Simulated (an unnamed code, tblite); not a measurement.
# Me2Te2 (C₂H₆Te₂): a ladder of methods and basis sets, part 2 of 2

How do method and basis change the picture of Me2Te2 (C₂H₆Te₂) (singlet)?

unnamed code, Gaussian basis; as each input shows.

## (11) HF/def2-TZVP

Input file in.yaml:

```yaml
crystal:
  periodic: [false, false, false]
  atoms:
    - {symbol: C, position_ang: [1.842725, 0.364828, -1.249413]}
    - {symbol: Te, position_ang: [0.855067, -1.532305, -0.830447]}
    - {symbol: Te, position_ang: [-1.699365, -0.642226, -0.684432]}
    - {symbol: C, position_ang: [-1.743467, -0.109110, 1.428280]}
    - {symbol: H, position_ang: [2.907702, 0.134751, -1.403656]}
    - {symbol: H, position_ang: [1.725650, 1.043873, -0.395903]}
    - {symbol: H, position_ang: [1.415299, 0.801027, -2.160620]}
    - {symbol: H, position_ang: [-2.764490, 0.242149, 1.640880]}
    - {symbol: H, position_ang: [-1.516479, -0.997195, 2.030942]}
    - {symbol: H, position_ang: [-1.022653, 0.694218, 1.624370]}
basis:
  gaussian: {orbitals: def2-TZVP, initial_orbitals: start.molden}
hamiltonian: {xc: hf}
scf: {omitted_lower_state_checks: [starts]}
output: {orbitals: {seedname: orbitals}}
```

Started as:

```bash
> dft run in.yaml --threads 4 --pin off --events-out ev --progress --plain --max-ram 3916MiB
```

Log:

```text
Functional definition: HF
  name "HF"
  cite "Fock, Z. Phys. 61, 126 (1930) doi:10.1007/BF01340294"
  parent pbe
  exchange = exact_x
  correlation = 0
these checks for a lower state are left out or cut short: starts
1740 factors; their error is unknown
mean field evaluation 1: about -16685.6250 eV, gradient 2.2e1 eV
mean field evaluation 2: about -16686.4008 eV, gradient 7.1e-1 eV
mean field evaluation 4: about -16688.2104 eV, gradient 3.8e0 eV
mean field evaluation 8: about -16688.2213 eV, gradient 2.3e-5 eV
mean field -16688.22129820 eV, -613.2808210262 hartree, gradient 2.3e-5 eV, S^2 0.000000; 0 other end points of the search recorded, 0 dependent functions left out
reference -16688.22129820 eV, -613.2808210262 hartree; 33, 33 occupied and 165, 165 virtual orbitals, 1740 factors
Total energy: -16688.22129820 eV, -613.2808210262 hartree
Checks for a lower state left out: starts
```

Wall time 2.2 s (4 threads of Arm Neoverse V2, shared host); peak memory 0.55 GiB.

HOMO -8.30 eV, LUMO 1.38 eV.

## (12) PBE-QIDH/def2-TZVP

Edit in.yaml of step 11 so:

```diff
@@ -15,4 +15,3 @@
   gaussian: {orbitals: def2-TZVP, initial_orbitals: start.molden}
-hamiltonian: {xc: hf}
+hamiltonian: {xc: {name: PBE-QIDH}}
 scf: {omitted_lower_state_checks: [starts]}
-output: {orbitals: {seedname: orbitals}}
```

Same command.

Log, cut to the lines that bear on the results:

```text
Functional definition: PBE-QIDH
  name "PBE-QIDH"
  cite "Brémond, Sancho-García, Pérez-Jiménez & Adamo, J. Chem. Phys. 141, 031101 (2014) doi:10.1063/1.4890314"
  cite "Perdew, Burke & Ernzerhof, Phys. Rev. Lett. 77, 3865 (1996) doi:10.1103/PhysRevLett.77.3865"
[...]
1649 factors; integrals over basis functions are off by at most 1.2e-3 eV
[...]
mean field -16735.92983259 eV, -615.0340773268 hartree, gradient 4.3e-6 eV, S^2 0.000000; 0 other end points of the search recorded, 0 dependent functions left out
10 core orbitals not correlated: weight in the atoms' cores, before any rotation towards them, 1.000 or more for the frozen orbitals, at most 0.000 for the correlated occupied ones
reference -16735.92984558 eV, -615.0340778042 hartree; 23, 23 occupied and 165, 165 virtual orbitals, 1649 factors
second order -38.35689264 eV of doubles, -0.00000000 eV of singles
Total energy: -16748.71547646 eV, -615.5039410727 hartree
Checks for a lower state left out: starts
```

Run time: 4.2 s. Hardware: 4 threads of Arm Neoverse V2, shared host.

## (13) PBE-D4/def2-SVP

Edit in.yaml of step 12 so:

```diff
@@ -14,4 +14,5 @@
 basis:
-  gaussian: {orbitals: def2-TZVP, initial_orbitals: start.molden}
-hamiltonian: {xc: {name: PBE-QIDH}}
+  gaussian: {orbitals: def2-SVP, initial_orbitals: start.molden}
+hamiltonian: {xc: pbe, dispersion: d4}
 scf: {omitted_lower_state_checks: [starts]}
+output: {orbitals: {seedname: orbitals}}
```

The command is unchanged.

Log:

```text
Functional definition: PBE
  name "PBE"
  cite "Perdew, Burke & Ernzerhof, Phys. Rev. Lett. 77, 3865 (1996) doi:10.1103/PhysRevLett.77.3865"
  parent pbe
  parameter kappa = 0.804
  parameter beta = 0.06672455060314922
  exchange = pbe_x(kappa = kappa, mu = beta*pi^2/3)
  correlation = pbe_c(beta = beta)
these checks for a lower state are left out or cut short: starts
1304 factors; their error is unknown
mean field evaluation 1: about -16753.3841 eV, gradient 3.0e1 eV
mean field evaluation 2: about -16753.6217 eV, gradient 4.5e-1 eV
mean field evaluation 4: about -16753.5931 eV, gradient 1.5e-1 eV
mean field -16753.59319428 eV, -615.6831938966 hartree, gradient 3.6e-5 eV, S^2 0.000000; 0 other end points of the search recorded, 0 dependent functions left out
reference -16753.59323020 eV, -615.6831952165 hartree; 33, 33 occupied and 77, 77 virtual orbitals, 1304 factors
Total energy: -16753.85953874 eV, -615.6929818748 hartree
Checks for a lower state left out: starts
```

It took 0.75 s on 4 threads of Arm Neoverse V2, shared host.

From the report: HOMO -4.99 eV, LUMO -2.28 eV.

## (14) PBE0-D4/def2-SVP

Edit in.yaml of step 13 so:

```diff
@@ -15,3 +15,3 @@
   gaussian: {orbitals: def2-SVP, initial_orbitals: start.molden}
-hamiltonian: {xc: pbe, dispersion: d4}
+hamiltonian: {xc: pbe0, dispersion: d4}
 scf: {omitted_lower_state_checks: [starts]}
```

The command is unchanged.

Log:

```text
Functional definition: PBE0
  name "PBE0"
  cite "Adamo & Barone, J. Chem. Phys. 110, 6158 (1999) doi:10.1063/1.478522"
  cite "Perdew, Burke & Ernzerhof, Phys. Rev. Lett. 77, 3865 (1996) doi:10.1103/PhysRevLett.77.3865"
  parent pbe
  parameter a = 0.25
  parameter kappa = 0.804
  parameter beta = 0.06672455060314922
  exchange = (1 - a)*pbe_x(kappa = kappa, mu = beta*pi^2/3) + a*exact_x
  correlation = pbe_c(beta = beta)
these checks for a lower state are left out or cut short: starts
1274 factors; integrals over basis functions are off by at most 1.2e-3 eV
mean field evaluation 1: about -16754.6944 eV, gradient 2.9e1 eV
mean field evaluation 2: about -16754.8459 eV, gradient 2.6e-1 eV
mean field evaluation 4: about -16755.0311 eV, gradient 2.2e-3 eV
mean field -16755.03108851 eV, -615.7360355348 hartree, gradient 3.5e-5 eV, S^2 0.000000; 0 other end points of the search recorded, 0 dependent functions left out
reference -16755.03111610 eV, -615.7360365486 hartree; 33, 33 occupied and 77, 77 virtual orbitals, 1274 factors
Total energy: -16755.26021156 eV, -615.7444556514 hartree
Checks for a lower state left out: starts
```

Wall time 1.2 s (4 threads of Arm Neoverse V2, shared host).

From the report: HOMO -6.05 eV, LUMO -1.57 eV.

## (15) CCSD(T)/def2-SVP

Edit in.yaml of step 14 so:

```diff
@@ -15,3 +15,3 @@
   gaussian: {orbitals: def2-SVP, initial_orbitals: start.molden}
-hamiltonian: {xc: pbe0, dispersion: d4}
+correlation: {method: ccsd_t}
 scf: {omitted_lower_state_checks: [starts]}
```

Same command.

Log, cut to the lines that bear on the results:

```text
Functional definition: HF
  name "HF"
  cite "Fock, Z. Phys. 61, 126 (1930) doi:10.1007/BF01340294"
  parent pbe
[...]
1274 factors; integrals over basis functions are off by at most 1.2e-3 eV
[...]
mean field -16685.13828261 eV, -613.1675222931 hartree, gradient 5.0e-6 eV, S^2 0.000000; 0 other end points of the search recorded, 0 dependent functions left out
10 core orbitals not correlated: weight in the atoms' cores, before any rotation towards them, 1.000 or more for the frozen orbitals, at most 0.000 for the correlated occupied ones
reference -16685.13828261 eV, -613.1675222931 hartree; 23, 23 occupied and 77, 77 virtual orbitals, 1274 factors
second order -14.49192897 eV of doubles, -0.00000000 eV of singles
cycle   1  -15.29823092 eV  change   -8.1e-1 eV  update   9.6e-2
[...]
cycle   9  -15.82238799 eV  change    2.2e-5 eV  update   2.2e-5
perturbative correction -0.51079480 eV, -0.0187713628 hartree
Total energy: -16701.47146541 eV, -613.7677556898 hartree
Checks for a lower state left out: starts
```

Run time: 11 s. Hardware: 4 threads of Arm Neoverse V2, shared host; peak memory 0.68 GiB.

Hartree-Fock HOMO -8.27 eV, LUMO 1.56 eV; T1 0.009.

## (16) MP2/def2-TZVP

Edit in.yaml of step 15 so:

```diff
@@ -14,4 +14,4 @@
 basis:
-  gaussian: {orbitals: def2-SVP, initial_orbitals: start.molden}
-correlation: {method: ccsd_t}
+  gaussian: {orbitals: def2-TZVP, initial_orbitals: start.molden}
+correlation: {method: mp2}
 scf: {omitted_lower_state_checks: [starts]}
```

Launched as before.

Log:

```text
Functional definition: HF
  name "HF"
  cite "Fock, Z. Phys. 61, 126 (1930) doi:10.1007/BF01340294"
  parent pbe
  exchange = exact_x
  correlation = 0
these checks for a lower state are left out or cut short: starts
1649 factors; integrals over basis functions are off by at most 1.2e-3 eV
mean field evaluation 1: about -16687.2589 eV, gradient 2.1e1 eV
mean field evaluation 2: about -16687.9381 eV, gradient 6.4e-1 eV
mean field evaluation 4: about -16688.2219 eV, gradient 8.4e-3 eV
mean field evaluation 8: about -16688.2220 eV, gradient 2.6e-6 eV
mean field -16688.22195639 eV, -613.2808452143 hartree, gradient 1.8e-6 eV, S^2 0.000000; 0 other end points of the search recorded, 0 dependent functions left out
10 core orbitals not correlated: weight in the atoms' cores, before any rotation towards them, 1.000 or more for the frozen orbitals, at most 0.000 for the correlated occupied ones
reference -16688.22195639 eV, -613.2808452143 hartree; 23, 23 occupied and 165, 165 virtual orbitals, 1649 factors
second order -34.62313983 eV of doubles, -0.00000000 eV of singles
Total energy: -16722.84509622 eV, -614.5532221347 hartree
Checks for a lower state left out: starts
```

Wall time 2.6 s (4 threads of Arm Neoverse V2, shared host).

Report: Hartree-Fock HOMO -8.30 eV, LUMO 1.38 eV.

## (17) RPA/def2-TZVP

Edit in.yaml of step 16 so:

```diff
@@ -15,4 +15,4 @@
   gaussian: {orbitals: def2-TZVP, initial_orbitals: start.molden}
-correlation: {method: mp2}
+hamiltonian: {xc: pbe}
+correlation: {method: rpa}
 scf: {omitted_lower_state_checks: [starts]}
-output: {orbitals: {seedname: orbitals}}
```

Same command.

Log, cut to the lines that bear on the results:

```text
Functional definition: PBE
  name "PBE"
  cite "Perdew, Burke & Ernzerhof, Phys. Rev. Lett. 77, 3865 (1996) doi:10.1103/PhysRevLett.77.3865"
  parent pbe
[...]
1649 factors; integrals over basis functions are off by at most 1.2e-3 eV
[...]
mean field -16756.76803960 eV, -615.7998673098 hartree, gradient 1.0e-6 eV, S^2 0.000000; 0 other end points of the search recorded, 0 dependent functions left out
10 core orbitals not correlated: weight in the atoms' cores, before any rotation towards them, 1.000 or more for the frozen orbitals, at most 0.000 for the correlated occupied ones
reference -16686.91581252 eV, -613.2328453123 hartree; 23, 23 occupied and 165, 165 virtual orbitals, 1649 factors
Total energy: -16734.93018961 eV, -614.9973411252 hartree
Checks for a lower state left out: starts
```

Wall time 4.8 s (4 threads of Arm Neoverse V2, shared host); peak memory 0.56 GiB.

## (18) Comparison

```csv
level,functions,HOMO (eV),LUMO (eV),gap (eV),time
HF/def2-TZVP,198,-8.30,1.38,9.67,2.2 s
LDA/def2-TZVP,198,-5.26,-2.59,2.67,0.95 s
PBE-D4/def2-SVP,110,-4.99,-2.28,2.71,0.75 s
PBE-D4/def2-TZVP,198,-5.11,-2.36,2.75,1.6 s
r2SCAN-D4/def2-TZVP,198,-5.33,-2.22,3.11,3.9 s
B97M-V/def2-TZVP,198,-5.35,-2.08,3.26,6.5 s
PBE0-D4/def2-SVP,110,-6.05,-1.57,4.47,1.2 s
PBE0-D4/def2-TZVP,198,-6.12,-1.62,4.49,2.3 s
BHLYP-D4/def2-TZVP,198,-6.97,-0.80,6.17,3.1 s
CAM-B3LYP-D4/def2-TZVP,198,-7.32,-0.69,6.63,2.6 s
ωB97X-V/def2-TZVP,198,-8.29,0.27,8.56,6.5 s
```

The pieces so far (eV):

```
    basis           HF  MP2 correlation  CCSD correlation      (T)              total
 def2-SVP  -16685.1383         -14.4919          -15.8224  -0.5108        -16701.4715
def2-TZVP  -16688.2220         -34.6231                             -16722.8451 (MP2)
```

The correlation energy is far from converged in these sets, so it jumps between bases; where outer-core shells are correlated, the sets cover them unevenly.

## (19) Binding energy

Free atoms were run apart at each level; binding is atoms less cluster, divided by the number of atoms, without zero-point or spin-orbit terms.

Differences are taken before rounding.

```
                method  binding an atom (eV)  from CCSD(T)/def2-SVP (eV)    time
           HF/def2-SVP                 2.416                      -0.754        
          HF/def2-TZVP                 2.411                      -0.759   2.2 s
         LDA/def2-TZVP                 3.882                      +0.713  0.95 s
       PBE-D4/def2-SVP                 3.461                      +0.291  0.75 s
      PBE-D4/def2-TZVP                 3.466                      +0.297   1.6 s
   r2SCAN-D4/def2-TZVP                 3.390                      +0.220   3.9 s
      B97M-V/def2-TZVP                 3.382                      +0.213   6.5 s
      PBE0-D4/def2-SVP                 3.400                      +0.230   1.2 s
     PBE0-D4/def2-TZVP                 3.403                      +0.234   2.3 s
    BHLYP-D4/def2-TZVP                 3.300                      +0.130   3.1 s
CAM-B3LYP-D4/def2-TZVP                 3.378                      +0.209   2.6 s
     ωB97X-V/def2-TZVP                 3.389                      +0.219   6.5 s
          MP2/def2-SVP                 3.171                      +0.002        
         MP2/def2-TZVP                 3.281                      +0.111   2.6 s
         CCSD/def2-SVP                 3.130                      -0.039        
      CCSD(T)/def2-SVP                 3.169                           0    11 s
```

Among the levels timed on like hardware and quicker than the yardstick, those that no quicker one beats, quickest first: PBE-D4/def2-SVP (0.75 s, +0.291 eV); PBE0-D4/def2-SVP (1.2 s, +0.230 eV); MP2/def2-TZVP (2.6 s, +0.111 eV).

## (20) Summary of results

What follows sums up all 2 parts.

| quantity | value |
| --- | --- |
| gap in def2-TZVP, named functionals and Hartree-Fock, smallest and largest | 2.67 eV (LDA), 9.67 eV (HF) |
| correlation energy, CCSD(T)/def2-SVP | -16.33 eV |
| correlation energy, MP2/def2-TZVP | -34.62 eV |
| binding an atom, CCSD(T)/def2-SVP | 3.169 eV |
| PBE0 total energy, smallest basis above largest | 3.06 eV (def2-SVP, def2-TZVP) |

What this shows: Over the named functionals and Hartree-Fock in def2-TZVP the gap runs from 2.67 eV (LDA) to 9.67 eV (HF); exact exchange widens it. The functionals in def2-TZVP miss CCSD(T)/def2-SVP by +0.130 (BHLYP-D4) to +0.713 eV (LDA) an atom. The yardstick is in a double-zeta basis, so levels in larger sets aren't compared like for like. CCSD(T)/def2-SVP isn't at the basis-set limit; small misses against it rank nothing.

MP2/def2-TZVP reaches 0.111 eV from the reference in 2.6 s, where CCSD(T)/def2-SVP took 11 s; the quickest level in the cost chart, PBE-D4/def2-SVP, takes 0.75 s and misses by 0.291 eV. The slowest run with a step of its own, CCSD(T)/def2-SVP, took 11 s; the quickest functional in def2-TZVP took 0.95 s (shared host).
